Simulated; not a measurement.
# Bi2Se3: the equilibrium cell, part 3 of 3

The task: find the equilibrium cell of Bi2Se3, and whether it has a gap.

DFT LDA, scalar-relativistic, plane waves, PAW. Earlier steps stand in the parts before.

## (4) Second relaxation

input.yaml reads:

```yaml
crystal:
  lattice:
    - [2.0517686922, 1.1845892083, 9.3130287353]
    - [-2.0517686922, 1.1845892083, 9.3130287353]
    - [0.0, -2.369178412, 9.3130287358]
  atoms:
    - { symbol: Bi, position: [0.4012601069, 0.4012601069, 0.4012601069] }
    - { symbol: Bi, position: [0.5987398931, 0.5987398931, 0.5987398931] }
    - { symbol: Se, position: [1.0, 0.0, 0.0] }
    - { symbol: Se, position: [0.2094249694, 0.2094249694, 0.2094249694] }
    - { symbol: Se, position: [0.7905750306, 0.7905750306, 0.7905750306] }
basis:
  ecutwfc: 420
kpoints:
  mp_grid: { grid: [12, 12, 12] }
hamiltonian:
  xc: lda
scf:
  occupations: { method: gaussian, width: 0.1 }
output:
  forces: true
  stress: true
  eigenvalues: true
  write_density: true
  write_potential: true
  elf: true
  volumetric_format: npy
relax:
  adjacent_minimum: "off"
  f_tol: 0.005
  max_steps: 80
  cell: { stress_tol: 0.05 }
```

On the command line:

```console
$ dft run input.yaml --threads 4 --pin off --max-ram 10240MiB --backend cpu --events-out ev --progress --plain --runs-dir out
```

Log:

```text
Warning: RAYON_NUM_THREADS=4 ignored (pool sized by the plan → 4); use --threads N
basis.fft_grid_basis auto: the FFT boxes are laid along the combinations [[1, -1, 0], [0, 1, 0], [0, -1, 1]] of the cell's own vectors, 4.104, 9.610 and 4.104 Å long. The dense box has 30×72×30 points. Along the cell's own vectors, as sized, it would have 72×72×72, 5.76 times as many. Of the 12 symmetry operations that the crystal satisfies within crystal.symmetry.tolerance (time reversal apart; of a slab, those that keep its plane) the dense box along the cell's own vectors carries 12, and the one as laid loses 8 of those. basis.fft_grid_basis: typed keeps the cell's own vectors: state it where this run's energies or levels are differenced outside the engine with another run's, or held beside a run that keeps those vectors. Those combinations have planes normal to reciprocal vector 3, as the cell's own vectors have. Each planar average written beside output.write_density, output.write_potential has a row for each plane of the box: 30. The volumetric files lie along those combinations, not along the cell's own vectors: a cube or XSF file states them, and fields.json those of NumPy files.
Engine: dft, x86_64-unknown-linux-gnu
Pseudopotentials: kind: paw
Pseudopotential: Bi, paw, valence charge 15, recommended cutoff 420 eV (normal), Bi.paw
Pseudopotential: Se, paw, valence charge 16, recommended cutoff 420 eV (normal), Se.paw
Functional definition: SPW92
  exchange = slater_x
  correlation = pw_c
Crystal: 5 atoms, lattice volume = 135.812 Å³
Basis set: ecut = 420 eV, 2623 PW (Γ), FFT grids on a1−a2, a2, −a2+a3
Bands: 47, of which v1, the nominal top of the filled ones, is band 39 counted from 1 (38 counted from 0)
Symmetry: 12 space group operations
Space group: R-3m (ITA 166), of the structure as read, at distance tolerance 5.1e-5 Å
k-points: 189 of 1728
Non-local potential: Bi, projectors of the file, l = 0: 2, l = 1: 2, l = 2: 2, l = 3: 2
Non-local potential: Se, projectors of the file, l = 0: 2, l = 1: 2, l = 2: 3, l = 3: 1
PAW form: soft (Blöchl's): semilocal exchange-correlation on the pseudo side does not see the compensation charge
PAW frozen core: Bi, regenerated for the run's functional, and the local potential with it (the file was generated under x = pbe(κ = 0.804, μ = 0.2195149727645171), c = pbe(β = 0.06672455060314922))
PAW frozen core: Se, regenerated for the run's functional, and the local potential with it (the file was generated under x = pbe(κ = 0.804, μ = 0.2195149727645171), c = pbe(β = 0.06672455060314922))
PAW one-centre angular grid: Bi, 590 points (default); XC on 64 Gauss nodes
PAW one-centre angular grid: Se, 590 points (default); XC on 64 Gauss nodes
Initial density: superposition of atomic densities (neutral atoms: chi_scale 0, normalization atom), corrected by the library's trained network
Initial wavefunctions: pseudopotential atomic-orbital guess
Functional: x = slater, c = lda
SCF iter   1: F=—  HF=-40323.334367 eV  |F-HF|=—  |Δ(HF+E_count)|=         —  Δρ=4.37e-3  dr2=3.15e-2  ethr=1.77e-3  ⟨swp⟩=8.1  Hψ=36411  notcnv=0
preconditioner: auto → Kerker (q_TF=auto, 2.487 Å⁻¹)  [metal: Δε(μ)=0.074 eV  Ē_g=9.454 eV  σ=0.100 eV  W_gap=0.40  n_scr=36 (ndim 8)  ℏωp=16.9 eV  f_vac=0.023  D(μ)=0.01/eV (n_scr^D=0)]
SCF iter   2: F=—  HF=-40323.328277 eV  |F-HF|=—  |Δ(HF+E_count)|=   6.09e-3  Δρ=2.64e-3  dr2=9.60e-3  ethr=4.04e-5  ⟨swp⟩=1.0  Hψ=10403  notcnv=0
SCF iter   3: F=—  HF=-40323.326365 eV  |F-HF|=—  |Δ(HF+E_count)|=   1.91e-3  Δρ=5.08e-4  dr2=8.86e-4  ethr=1.23e-5  ⟨swp⟩=1.1  Hψ=8598  notcnv=0
SCF iter   4: F=—  HF=-40323.326192 eV  |F-HF|=—  |Δ(HF+E_count)|=   1.73e-4  Δρ=1.98e-4  dr2=6.82e-5  ethr=1.14e-6  ⟨swp⟩=2.3  Hψ=15995  notcnv=0
SCF iter   5: F=—  HF=-40323.326178 eV  |F-HF|=—  |Δ(HF+E_count)|=   1.42e-5  Δρ=5.35e-5  dr2=1.39e-5  ethr=8.74e-8  ⟨swp⟩=2.0  Hψ=15957  notcnv=0
SCF iter   6: F=—  HF=-40323.326173 eV  |F-HF|=—  |Δ(HF+E_count)|=   4.25e-6  Δρ=2.87e-5  dr2=3.70e-6  ethr=1.79e-8  ⟨swp⟩=2.3  Hψ=15304  notcnv=0
SCF iter   7: F=—  HF=-40323.326173 eV  |F-HF|=—  |Δ(HF+E_count)|=   2.30e-7  Δρ=1.18e-5  dr2=1.05e-6  ethr=4.75e-9  ⟨swp⟩=2.0  Hψ=14100  notcnv=0
SCF iter   8: F=—  HF=-40323.326173 eV  |F-HF|=—  |Δ(HF+E_count)|=   2.47e-7  Δρ=6.66e-6  dr2=2.32e-7  ethr=1.35e-9  ⟨swp⟩=2.0  Hψ=15957  notcnv=0
SCF iter   9: F=-40323.326173 eV  HF=-40323.326173 eV  |F-HF|=2.53e-8  |Δ(HF+E_count)|=   3.41e-8  Δρ=2.54e-6  dr2=3.67e-8  ethr=1.28e-10  ⟨swp⟩=13.3  Hψ=64716  notcnv=0
SCF 1 converged in 9 iterations: F = -40323.326173 eV  dr2 = 3.67e-8
relax step   1: F+E_penalty+E_count = -40323.32617273 eV  Δ(F+E_penalty+E_count) = +0.000e0 eV  max|allowed force component| = 2.031e-3 eV/Å  Δτ_max = 0.0000 Å  P = -0.005 GPa  Ω = 135.812 Å³  (9 SCF iters, dr2 threshold 1.00e-7 eV, accepted)
Initial density: handed on by an earlier stage of this run
Initial wavefunctions: pseudopotential atomic-orbital guess (no wavefunctions were taken with the density)
iter 1 solved again at ethr=7.96e-8 eV; its pass at ethr=3.10e-3 eV (dr2=6.21e-5 eV) is discarded
SCF iter   1: F=—  HF=-40323.326169 eV  |F-HF|=—  |Δ(HF+E_count)|=         —  Δρ=2.72e-6  dr2=3.75e-8  ethr=7.96e-8  ⟨swp⟩=3.2  Hψ=60519  notcnv=0
preconditioner: auto → Kerker (q_TF=auto, 2.487 Å⁻¹)  [metal: Δε(μ)=0.029 eV  Ē_g=9.465 eV  σ=0.100 eV  W_gap=0.17  n_scr=36 (ndim 8)  ℏωp=16.9 eV  f_vac=0.020  D(μ)=0.02/eV (n_scr^D=0)]
SCF iter   2: F=—  HF=-40323.326173 eV  |F-HF|=—  |Δ(HF+E_count)|=   3.42e-6  Δρ=1.70e-6  dr2=2.14e-8  ethr=4.81e-11  ⟨swp⟩=3.0  Hψ=20554  notcnv=0
SCF iter   3: F=—  HF=-40323.326173 eV  |F-HF|=—  |Δ(HF+E_count)|=  6.18e-10  Δρ=8.53e-7  dr2=7.67e-9  ethr=2.75e-11  ⟨swp⟩=2.0  Hψ=9852  notcnv=0
SCF iter   4: F=—  HF=-40323.326173 eV  |F-HF|=—  |Δ(HF+E_count)|=   1.45e-9  Δρ=4.24e-7  dr2=1.60e-9  ethr=9.83e-12  ⟨swp⟩=2.8  Hψ=15477  notcnv=0
SCF iter   5: F=—  HF=-40323.326173 eV  |F-HF|=—  |Δ(HF+E_count)|=  7.28e-11  Δρ=2.72e-7  dr2=1.63e-10  ethr=2.05e-12  ⟨swp⟩=1.3  Hψ=9026  notcnv=0
SCF iter   6: F=-40323.326173 eV  HF=-40323.326173 eV  |F-HF|=7.28e-12  |Δ(HF+E_count)|=  1.46e-11  Δρ=5.99e-8  dr2=1.35e-11  ethr=1.00e-12  ⟨swp⟩=7.1  Hψ=47097  notcnv=0
SCF 2 converged in 6 iterations: F = -40323.326173 eV  dr2 = 1.35e-11
relax step   2: F+E_penalty+E_count = -40323.32617275 eV  Δ(F+E_penalty+E_count) = -2.240e-8 eV  max|allowed force component| = 2.019e-3 eV/Å  Δτ_max = 0.0000 Å  P = -0.005 GPa  Ω = 135.812 Å³  stress off target by 9.51e-3 GPa  SCF on the basis re-selected at this cell (its energy is not comparable with the rows above)  (6 SCF iters)
basis re-selected at this cell: Δ(F+E_penalty+E_count) = -2.240e-8 eV, ΔP = +0.000 GPa vs the last step (what re-selecting the basis moved, of the pressure what is left beyond the Pulay correction that the steps carried, after the strain that the cell walked since its last selection, with what the two solves' SCF thresholds leave and, on support functions, any second-order correction that the steps lacked; it is no measure of the basis error at this ecutwfc). This SCF's stress stands 9.51e-3 GPa from its target on what of the cell is left free (relax.cell.stress_tol is 5.00e-2 GPa) and its largest allowed force component is 2.02e-3 eV/Å (relax.f_tol is 5.00e-3 eV/Å): within both
SCF converged after 6 iterations
Free energy (F): -40323.326173 eV
Harris-Foulkes:  -40323.326173 eV  (|F-HF|=7.28e-12)
Internal energy: -40323.326095 eV  (E = F + TS)
E sigma→0 (E₀):  -40323.326134 eV
Entropy (-TS):   -0.000078 eV (-0.016 meV/atom)
Fermi energy:    9.535922 eV
--- Per-component energies (eV) ---
  E_band       = -1320.234949
  E_kinetic    = 963.003658
  E_local      = -10133.116994  (includes V_loc(G=0)·N_el)
  E_nonlocal   = -636.087395
  E_hartree    = 4505.441726
  E_xc         = -614.419921
  E_vxc        = -587.824658  (∫ρ·V_xc dr)
  E_paw        = -26185.502838  (= ΣΔE_a)
  E_vpaw       = 62.909810  (= ΣTr[D̂ρ^β])
  E_aug_tail   = -0.002847  (compensation charges beyond the density's cutoff)
  E_ewald      = -8229.283801
  E_core_change = 6.642317  (= ΣΔE_core)
  E_smearing   = -0.000078  (= −TS)
  E_closure    = -0.000000  (closes the sum)
  Σ components = -40323.326173   (vs F -40323.326173, Δ=0.00e0)
--- Forces (eV/Å), atoms counted from 1 ---
  atom   1  Bi     0.00000000     0.00000000     0.00140239
  atom   2  Bi    -0.00000000    -0.00000000    -0.00140239
  atom   3  Se    -0.00000000     0.00000000    -0.00000000
  atom   4  Se     0.00000000     0.00000000     0.00201924
  atom   5  Se    -0.00000000    -0.00000000    -0.00201924
  max |Σ_I F_I| component: 4.63e-18 eV/Å
--- Stress (GPa, compression-positive) ---
       -0.002354       0.000000       0.000000
        0.000000      -0.002354      -0.000000
        0.000000      -0.000000      -0.009507
  P = ⅓ Tr σ = -0.0047 GPa (-0.047 kbar)
--- Band table (eV; the first three rows and the last of 189) ---
  k-point 0: bands = ["-38.1989", "-38.1989", "-38.1974", "-38.1974", "-38.1956", "-38.1956", "-38.1955", "-38.1955", "-38.1952", "-38.1947", "-38.0969", "-38.0899", "-38.0899", "-38.0615", "-38.0615", "-13.5667", "-13.5667", "-13.5640", "-13.5640", "-13.5483", "-13.5451", "-13.5389", "-13.5389", "-13.5351", "-13.5351", "-5.3049", "-4.4142", "-3.6878", "-0.1992", "0.5409", "7.0930", "7.2416", "7.4800", "7.4800", "7.4894", "7.4894", "8.2154", "8.2154", "9.5210", "9.5504", "10.6902", "10.6902", "11.5598", "12.1884", "12.1884", "15.1767", "16.2060"]
  k-point 1: bands = ["-38.1989", "-38.1989", "-38.1974", "-38.1974", "-38.1957", "-38.1956", "-38.1955", "-38.1955", "-38.1951", "-38.1947", "-38.0969", "-38.0899", "-38.0899", "-38.0615", "-38.0615", "-13.5681", "-13.5651", "-13.5650", "-13.5623", "-13.5472", "-13.5441", "-13.5398", "-13.5389", "-13.5360", "-13.5349", "-5.2390", "-4.3598", "-3.6444", "-0.2418", "0.4727", "6.5569", "6.6949", "7.1279", "7.4781", "7.7479", "7.8677", "8.0214", "8.1657", "8.9897", "10.1527", "10.9708", "11.0828", "11.8115", "11.9453", "12.1481", "15.0461", "15.4839"]
  k-point 2: bands = ["-38.1989", "-38.1988", "-38.1975", "-38.1974", "-38.1957", "-38.1957", "-38.1954", "-38.1954", "-38.1951", "-38.1947", "-38.0969", "-38.0899", "-38.0899", "-38.0615", "-38.0615", "-13.5721", "-13.5684", "-13.5606", "-13.5579", "-13.5453", "-13.5422", "-13.5405", "-13.5386", "-13.5374", "-13.5343", "-5.0437", "-4.2028", "-3.5212", "-0.3889", "0.2714", "5.9587", "6.0012", "6.5985", "6.7613", "7.4641", "8.0297", "8.0410", "8.3344", "8.7808", "10.8305", "11.1437", "11.4891", "11.6082", "12.1280", "12.8342", "14.3403", "15.3062"]
  k-point 188: bands = ["-38.1989", "-38.1989", "-38.1974", "-38.1974", "-38.1956", "-38.1956", "-38.1955", "-38.1955", "-38.1952", "-38.1947", "-38.0969", "-38.0899", "-38.0899", "-38.0615", "-38.0615", "-13.5668", "-13.5668", "-13.5640", "-13.5640", "-13.5479", "-13.5455", "-13.5390", "-13.5390", "-13.5350", "-13.5350", "-5.1003", "-4.8813", "-3.2561", "-0.7886", "1.0312", "6.5619", "7.3495", "7.3495", "7.8282", "7.8282", "7.8510", "7.9400", "7.9400", "8.8899", "10.1763", "11.1046", "11.1046", "11.4434", "11.7411", "11.7411", "15.0714", "15.9920"]
--- Relaxed structure (1 steps of the walk, 1 accepted, 1 SCFs on fresh bases) ---
  F+E_penalty+E_count = -40323.32617275 eV   max|allowed force component| = 2.019e-3 eV/Å   (the final SCF, on the basis selected at the relaxed cell)
  cell:  # Å, volume = 135.8121 Å³
    - [2.0517686922087903, 1.1845892081834093, 9.313028735285815]
    - [-2.0517686922087903, 1.1845892081834093, 9.313028735285815]
    - [0.0, -2.3691784121013653, 9.313028735828368]
  atoms:
    - { symbol: Bi, position: [0.4012601069, 0.4012601069, 0.4012601069000001] }
    - { symbol: Bi, position: [0.5987398931, 0.5987398931, 0.5987398931000001] }
    - { symbol: Se, position: [1.0, 0.0, 5.551115123125783e-17] }
    - { symbol: Se, position: [0.20942496939999997, 0.20942496939999997, 0.2094249694] }
    - { symbol: Se, position: [0.7905750305999999, 0.7905750305999999, 0.7905750306] }
```

It took 82 s on 4 threads of AMD EPYC, shared host; peak memory 1.1 GiB.

Relaxation path:

```
step  E - E(step 1) (eV/cell)  largest force component (eV/Å)  pressure (GPa)  volume (Å³)
   1                   0.0000                          0.0020            0.00       135.81
   2                   0.0000                          0.0020            0.00       135.81
```

Step 1 is the start. Step 2 repeats the geometry before it on a plane-wave basis chosen anew for that cell, so its energy need not be comparable with the rows above.

Lengths and angles in the start's conventional setting:

|  | before | after | change |
| --- | --- | --- | --- |
| a (Å) | 4.104 | 4.104 | 0.0 % |
| b (Å) | 4.104 | 4.104 | 0.0 % |
| c (Å) | 27.939 | 27.939 | 0.0 % |
| volume (Å³/atom) | 27.16 | 27.16 | 0.0 % |
| shortest distance (Å) | 2.839 | 2.839 | 0.0 % |
| space group (0.01 Å) | R-3m | R-3m | same |

Forces and stress were held to the start's 12 operations: a distortion of lower symmetry was not tested.

Axes a, b and c in the maps are those of this run's conventional cell (a, b, c = 4.104, 4.104, 27.939 Å).

Density in a lattice plane of the grid's cell (edges 4.10 and 27.94 Å, at 0.000 of the third edge), which holds Bi and Se.

Ten even steps from '0' (0.01 e/Å³) to '9' (45.28 e/Å³):
```
000000
000000
000000
500000
000000
000000
000000
100000
000000
000000
000000
100000
000000
000000
000000
500000
000000
000000
000000
900000
```
Columns run along the first of these edges and rows up along the second, over one cell in 6 and 20 even steps from the bottom left corner. Atoms in the plane (fractional): Bi at (1.00, 0.40), Bi at (0.00, 0.60), Se at (0.00, 0.00), Se at (1.00, 0.21), Se at (1.00, 0.79).

ELF in the same plane.

Ten even steps from ' ' (0.01) to '@' (0.78):
```
**--::==::--
  ..==**==..
::  --##--  
--@@**  **@@
%%**------**
    ::==::  
--::++%%++::
++==--..--==
--::**%%**::
      ..    
--::**%%**::
++==--..--==
--::++%%++::
    ::==::  
%%**------**
--@@**  **@@
::  --##--  
  ..==**==..
**--::==::--
..@@##  ##@@
```
Columns run along the first of these edges and rows up along the second, over one cell in 6 and 20 even steps from the bottom left corner. Atoms in the plane (fractional): Bi at (1.00, 0.40), Bi at (0.00, 0.60), Se at (0.00, 0.00), Se at (1.00, 0.21), Se at (1.00, 0.79).

Both are smooth fields of the valence electrons: close to the nuclei they are not physical.

The highest ELF values outside the cores: 0.85 beside Se, off the lines to its neighbours, 0.8 Å from Se; 0.80 in the shell around Se, 0.8 Å from Se.

## (5) What came out

What follows sums up all 3 parts. Changes of volume or cell count from the first structure of part 1.

| quantity | value |
| --- | --- |
| relaxed cell (conventional) | a = 4.104 Å, b = 4.104 Å, c = 27.939 Å, α = 90.00°, β = 90.00°, γ = 120.00° |
| space group (0.01 Å) | R-3m (No. 166) |
| volume | 27.16 Å³/atom |
| formation energy (elements from runs with the same settings, not shown) | -0.37 eV/atom |
| energy, smearing taken to zero | -8064.6652 eV/atom |
| gap on the mesh | 0.03 eV |
| remaining pressure | 0.00 GPa |

In words: The relaxed volume is 10.5 % smaller than at the start. Against the measured lattice constant a of Bi2Se3, 4.1355 Å (quoted in “Evidence for a direct band gap in the topological insulator Bi2Se3 from theory and experiment”, 2012, arxiv:1210.4477), the calculated 4.104 Å is off by -0.8 %. 4 values of this kind are on record (4.1265 to 4.1375 Å); this one was drawn at random among those near their median, those with a stated uncertainty first. Measured lattice constant c of Bi2Se3: 28.701 Å (300 K; “Electrical, Thermal and Spectroscopic Characterization of Bulk Bi2Se3 Topological Insulator”, 2017, arxiv:1703.05492). This calculation gives 27.939 Å (-2.7 %). 3 values of this kind are on record (28.6307 to 28.701 Å); this one was drawn at random among those near their median, those with a stated uncertainty first. That is the cell relaxed with LDA, without thermal expansion or zero-point motion. The mesh shows a gap of 0.03 eV.  Spin-orbit coupling is left out, which matters for the bands of Bi.

The gaps are Kohn-Sham values of a semilocal functional, not quasiparticle or optical gaps. 
